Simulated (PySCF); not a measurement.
# Germanium difluoride (GeF2): electronic excitations at several levels of theory

How much do the electronic excitations of Germanium difluoride (GeF2) (`[F][Ge][F]`) depend on the level of theory, and what does each level cost?

Programs: PySCF 2.14.0, with density-fitted response routines of our own. Each step states its level of theory. These are calculated values for one molecule in the gas phase, unless marked as measured. Atoms are numbered from 0 throughout.

**Experimental background.**

NIST CCCBDB Release 22 (SRD 101), experimental dipoles reports, for the gas: dipole moment 2.61 D.

How close the calculation comes is told below.

**1. The starting structure**

3 atoms, charge 0, multiplicity 1; geometry from: GFN2-xTB.

Bonds of the start (Å): F0–Ge1 1.80, Ge1–F2 1.80.

**2. Optimising the geometry at PBE0-D3(BJ)/def2-SVP**

The job: settings as JSON, then the geometry in Å.

```
{"job": {"xc": "PBE0", "basis": "def2-SVP", "d3": "d3bj", "grid": 1, "kind": "geom"}, "charge": 0, "multiplicity": 1}
F     -1.312270    -0.414160    -0.003300
Ge     0.005220     0.811440    -0.026020
F      1.330010    -0.402350     0.004220
```

The log of the run:

```text
step   0  E = -2275.88671683  max force = 0.037571
step   1  E = -2275.88935879  max force = 0.001610
step   2  E = -2275.88937048  max force = 0.000152
optimisation converged
```

It took 2.6 s on 1 thread, shared host.

Relaxation path:

| step | energy from step 0 (eV) | largest force component (eV/Å) |
| --- | --- | --- |
| 0 | 0.0000 | 1.9320 |
| 1 | -0.0719 | 0.0828 |
| 2 | -0.0722 | 0.0078 |

Distances of close pairs at the start and the end, largest changes first:

| bond | before (Å) | after (Å) | change (Å) |
| --- | --- | --- | --- |
| F0–Ge1 | 1.800 | 1.747 | -0.052 |
| Ge1–F2 | 1.797 | 1.747 | -0.050 |

The final coordinates are the input of the step that follows.

| at the end point | value |
| --- | --- |
| point group (found at 0.08 Å tolerance) | C2v |
| rotational constants (GHz, main isotopes) | 15.072, 7.749, 5.118 |
| dipole moment (D) | 2.34 |

**3. Excited states and response: PBE0/aug-cc-pVDZ**

The job: settings as JSON, then the geometry in Å.

```
{"job": {"kind": "uv", "xc": "PBE0", "basis": "aug-cc-pVDZ"}, "charge": 0, "multiplicity": 1}
F     -1.300951    -0.392139    -0.003794
Ge     0.004594     0.768745    -0.023874
F      1.319317    -0.381676     0.002568
```

With the program's defaults for keys left out, this is: TDDFT PBE0/aug-cc-pVDZ, vertical, gas phase, core orbitals frozen in the response.

The log of the run:

```text
coarse grid: 18016 points
cycle   1  E = -2276.1934498166  dE = -4.955e-01  |g| = 7.859e-01  |ddm| = 2.811e+00
cycle   2  E = -2275.8094481008  dE =  3.840e-01  |g| = 1.681e+00  |ddm| = 3.150e+00
cycle   3  E = -2276.3133268179  dE = -5.039e-01  |g| = 3.334e-02  |ddm| = 1.950e+00
cycle   4  E = -2276.3135316688  dE = -2.049e-04  |g| = 1.546e-02  |ddm| = 1.091e-01
cycle   5  E = -2276.3135732006  dE = -4.153e-05  |g| = 1.287e-03  |ddm| = 3.153e-02
cycle   6  E = -2276.3135737167  dE = -5.161e-07  |g| = 2.807e-04  |ddm| = 3.671e-03
final grid: 36248 points
cycle   7  E = -2276.3135523661  dE = -1.028e-07  |g| = 5.276e-04  |ddm| = 1.814e-03
cycle   8  E = -2276.3135522702  dE =  9.594e-08  |g| = 9.243e-04  |ddm| = 1.663e-03
cycle   9  E = -2276.3135524150  dE = -1.448e-07  |g| = 2.472e-05  |ddm| = 1.036e-03
cycle  10  E = -2276.3135524150  dE = -4.820e-11  |g| = 1.692e-05  |ddm| = 5.499e-05
converged SCF energy = -2276.3135524150

Static polarisability (au): isotropic 29.602, principal 26.703 29.892 32.213

Singlet excitations
state   eV       nm        f      main configurations
  1   5.3717    230.8   0.11563   H->L 0.98
  2   6.7764    183.0   0.00000   H-1->L 0.99
  3   7.4024    167.5   0.03388   H-2->L 0.61, H->L+1 0.37
  4   7.8623    157.7   0.01889   H-4->L 0.98
  5   7.9628    155.7   0.16959   H->L+2 0.74, H-3->L 0.25
  6   8.0560    153.9   0.28382   H->L+1 0.59, H-2->L 0.33
  7   8.3975    147.6   0.16973   H-3->L 0.65, H->L+2 0.22
  8   8.5542    144.9   0.00000   H-5->L 0.99
  9   8.7782    141.2   0.00043   H->L+3 0.93
 10   9.2001    134.8   0.02246   H->L+4 0.99

Triplet excitations (Tamm-Dancoff, eV): 3.5522 6.1880 6.6212 6.7704
```

It took 2.6 s on 1 thread, shared host.

Frontier orbitals and where they lie:

| orbital | eV | atoms |
| --- | --- | --- |
| HOMO−3 | -12.26 | F0 45 %, F2 45 %, Ge1 11 % |
| HOMO−2 | -11.59 | F2 48 %, F0 48 % |
| HOMO−1 | -11.26 | F2 49 %, F0 49 % |
| HOMO | -9.06 | Ge1 62 %, F2 19 %, F0 19 % |
| LUMO | -2.73 | Ge1 86 %, F0 7 %, F2 7 % |
| LUMO+1 | -0.43 | Ge1 86 %, F2 7 %, F0 7 % |
| LUMO+2 | 0.05 | Ge1 87 %, F0 6 %, F2 6 % |

With each of the 10 states as a Gaussian band of 0.4 eV half-width at 1/e, the curve within the window shown has maxima at 231 nm (ε 4,700), 154 nm (ε 22,000) L/(mol cm). Beyond the last state computed it falls off for lack of states. The curve at chosen wavelengths:

nm, ε (L/mol/cm) and a bar:
```
      131        522 #
      136       1110 ##
      141       2955 ####
      146      10324 ###############
      152      21046 ##############################
      157      19739 ############################
      162      10532 ###############
      167       4057 ######
      172       1598 ##
      177        614 #
      183        138 
      188         28 
      193          8 
      198         28 
      203        138 
      208        482 #
      214       1433 ##
      219       2643 ####
      224       3862 #####
      229       4597 #######
      234       4570 #######
      239       3880 ######
      245       2658 ####
      250       1700 ##
      255        980 #
      260        516 #
```

Further results of this job:

| property | computed | measured |
| --- | --- | --- |
| dipole moment (D) | 2.56 | 2.61 |
| polarisability (Å³) | 4.39 | – |
| HOMO–LUMO gap (eV) | 6.33 | – |
| −ε(HOMO) (eV) | 9.06 | – |

Measured: gas; NIST CCCBDB Release 22 (SRD 101), experimental dipoles.

**4. Excited states and response: PBE0/aug-cc-pVTZ**

The job: settings as JSON, then the geometry in Å.

```
{"job": {"kind": "uv", "xc": "PBE0", "basis": "aug-cc-pVTZ"}, "charge": 0, "multiplicity": 1}
F     -1.300951    -0.392139    -0.003794
Ge     0.004594     0.768745    -0.023874
F      1.319317    -0.381676     0.002568
```

Level: TDDFT PBE0/aug-cc-pVTZ, vertical, gas phase, core orbitals frozen in the response.

The log of the run:

```text
coarse grid: 18016 points
cycle   1  E = -2276.2924683006  dE = -4.871e-01  |g| = 9.459e-01  |ddm| = 2.700e+00
cycle   2  E = -2275.8034981483  dE =  4.890e-01  |g| = 1.991e+00  |ddm| = 2.561e+00
cycle   3  E = -2276.4369414150  dE = -6.334e-01  |g| = 1.069e-01  |ddm| = 1.706e+00
cycle   4  E = -2276.4381739971  dE = -1.233e-03  |g| = 4.442e-02  |ddm| = 1.712e-01
cycle   5  E = -2276.4383799943  dE = -2.060e-04  |g| = 5.057e-03  |ddm| = 4.346e-02
cycle   6  E = -2276.4383856765  dE = -5.682e-06  |g| = 5.827e-04  |ddm| = 6.904e-03
final grid: 36248 points
cycle   7  E = -2276.4382765861  dE = -4.242e-07  |g| = 5.423e-04  |ddm| = 2.318e-03
cycle   8  E = -2276.4382765170  dE =  6.910e-08  |g| = 8.900e-04  |ddm| = 1.334e-03
cycle   9  E = -2276.4382766329  dE = -1.159e-07  |g| = 7.383e-05  |ddm| = 8.256e-04
cycle  10  E = -2276.4382766336  dE = -7.067e-10  |g| = 1.699e-05  |ddm| = 8.706e-05
converged SCF energy = -2276.4382766336

Static polarisability (au): isotropic 30.250, principal 27.822 30.227 32.700

Singlet excitations
state   eV       nm        f      main configurations
  1   5.3489    231.8   0.11824   H->L 0.98
  2   6.8362    181.4   0.00000   H-1->L 0.99
  3   7.4077    167.4   0.04949   H-2->L 0.55, H->L+1 0.44
  4   7.9050    156.8   0.01766   H-4->L 0.98
  5   7.9264    156.4   0.18357   H->L+2 0.80, H-3->L 0.19
  6   8.0280    154.4   0.26520   H->L+1 0.53, H-2->L 0.40
  7   8.3771    148.0   0.12560   H-3->L 0.59, H->L+3 0.21, H->L+2 0.14
  8   8.5393    145.2   0.00000   H-5->L 0.99
  9   8.5619    144.8   0.01262   H->L+3 0.78, H-3->L 0.15
 10   9.0721    136.7   0.01777   H->L+4 0.98

Triplet excitations (Tamm-Dancoff, eV): 3.5401 6.1382 6.6863 6.8322
```

It took 5.1 s on 1 thread, shared host.

This run: HOMO -9.02 eV, LUMO -2.69 eV; lowest singlet 5.35 eV.

**5. Excited states and response: PBE0/def2-TZVPD**

The job: settings as JSON, then the geometry in Å.

```
{"job": {"kind": "uv", "xc": "PBE0", "basis": "def2-TZVPD"}, "charge": 0, "multiplicity": 1}
F     -1.300951    -0.392139    -0.003794
Ge     0.004594     0.768745    -0.023874
F      1.319317    -0.381676     0.002568
```

Level: TDDFT PBE0/def2-TZVPD, vertical, gas phase, core orbitals frozen in the response.

The log of the run:

```text
coarse grid: 18016 points
cycle   1  E = -2276.2519487513  dE = -4.858e-01  |g| = 1.060e+00  |ddm| = 1.370e+00
cycle   2  E = -2275.7231151698  dE =  5.288e-01  |g| = 2.134e+00  |ddm| = 1.531e+00
cycle   3  E = -2276.4069853636  dE = -6.839e-01  |g| = 1.820e-01  |ddm| = 1.028e+00
cycle   4  E = -2276.4103944795  dE = -3.409e-03  |g| = 5.657e-02  |ddm| = 1.032e-01
cycle   5  E = -2276.4106886006  dE = -2.941e-04  |g| = 6.407e-03  |ddm| = 2.481e-02
cycle   6  E = -2276.4106976131  dE = -9.013e-06  |g| = 6.465e-04  |ddm| = 4.929e-03
final grid: 36248 points
cycle   7  E = -2276.4105167131  dE = -4.095e-07  |g| = 4.142e-04  |ddm| = 1.509e-03
cycle   8  E = -2276.4105167145  dE = -1.380e-09  |g| = 4.309e-04  |ddm| = 4.459e-04
cycle   9  E = -2276.4105167351  dE = -2.064e-08  |g| = 1.377e-04  |ddm| = 2.438e-04
cycle  10  E = -2276.4105167378  dE = -2.758e-09  |g| = 1.924e-05  |ddm| = 6.724e-05
cycle  11  E = -2276.4105167379  dE = -3.183e-11  |g| = 6.831e-06  |ddm| = 1.179e-05
converged SCF energy = -2276.4105167379

Static polarisability (au): isotropic 30.240, principal 27.774 30.285 32.663

Singlet excitations
state   eV       nm        f      main configurations
  1   5.3842    230.3   0.11655   H->L 0.98
  2   6.8426    181.2   0.00000   H-1->L 1.00
  3   7.4696    166.0   0.02750   H-2->L 0.66, H->L+1 0.33
  4   7.9144    156.7   0.01742   H-4->L 0.98
  5   8.0884    153.3   0.09971   H->L+2 0.54, H-3->L 0.44
  6   8.2090    151.0   0.33358   H->L+1 0.63, H-2->L 0.29
  7   8.5540    144.9   0.00001   H-5->L 0.99
  8   8.5541    144.9   0.25571   H-3->L 0.50, H->L+2 0.40
  9   8.8900    139.5   0.03766   H->L+3 0.96
 10   9.5155    130.3   0.04035   H-1->L+1 0.92

Triplet excitations (Tamm-Dancoff, eV): 3.5541 6.1870 6.6903 6.8351
```

It took 4.6 s on 1 thread, shared host.

This run: HOMO -9.02 eV, LUMO -2.66 eV; lowest singlet 5.38 eV.

**6. Side by side: electronic excitations**

Excitations and ground-state properties, with basis size and wall time:

| run | lowest singlet (eV) | brightest (eV) | f | gap (eV) | α (Å³) | μ (D) | functions | time |
| --- | --- | --- | --- | --- | --- | --- | --- | --- |
| PBE0/aug-cc-pVDZ | 5.37 | 8.06 | 0.284 | 6.33 | 4.39 | 2.56 | 82 | 2.6 s |
| PBE0/aug-cc-pVTZ | 5.35 | 8.03 | 0.265 | 6.33 | 4.48 | 2.52 | 151 | 5.1 s |
| PBE0/def2-TZVPD | 5.38 | 8.21 | 0.334 | 6.36 | 4.48 | 2.53 | 134 | 4.6 s |

Measured dipole: 2.61 D (gas; NIST CCCBDB Release 22 (SRD 101), experimental dipoles).

**7. Outcome**

| quantity | value |
| --- | --- |
| point group | C2v |
| rotational constants (main isotopes) | 15.07, 7.75, 5.12 GHz |
| lowest singlet (PBE0/aug-cc-pVDZ) | 5.37 eV (231 nm), f = 0.116 |
| brightest single state of those computed | state 6, 8.06 eV, f = 0.284 |
| lowest triplet | 3.55 eV |
| range of the lowest singlet | 5.35 to 5.38 eV |

Single values in the summary come from the first run of each kind that ended normally (PBE0/aug-cc-pVDZ), which need not be the best level. Relaxing lowered the energy by 0.072 eV in 2 steps; the close pair that moved most is F0–Ge1, from 1.800 to 1.747 Å. No frequency check was run at this level, so the end point may be a saddle. The lowest singlet, at 5.37 eV, is HOMO→LUMO 0.98 and is bright; of the 10 states computed, the strongest absorption comes from state 6 at 8.06 eV. The lowest triplet lies 1.82 eV below the lowest singlet (triplets in Tamm-Dancoff, singlets in full TDDFT). The dipole moment, 2.56 D, compares with 2.61 D measured. The lowest singlet runs from 5.35 eV (PBE0/aug-cc-pVTZ) to 5.38 eV (PBE0/def2-TZVPD), while the orbital gap spans 6.33 to 6.36 eV. The lowest state need not be the same one in every run. For the measured dipole, PBE0/aug-cc-pVDZ misses least (0.05 D, 2.6 s) and PBE0/aug-cc-pVTZ most (0.09 D, 5.1 s). One molecule ranks no method: errors cancel, and vibration and temperature are missing from all runs.
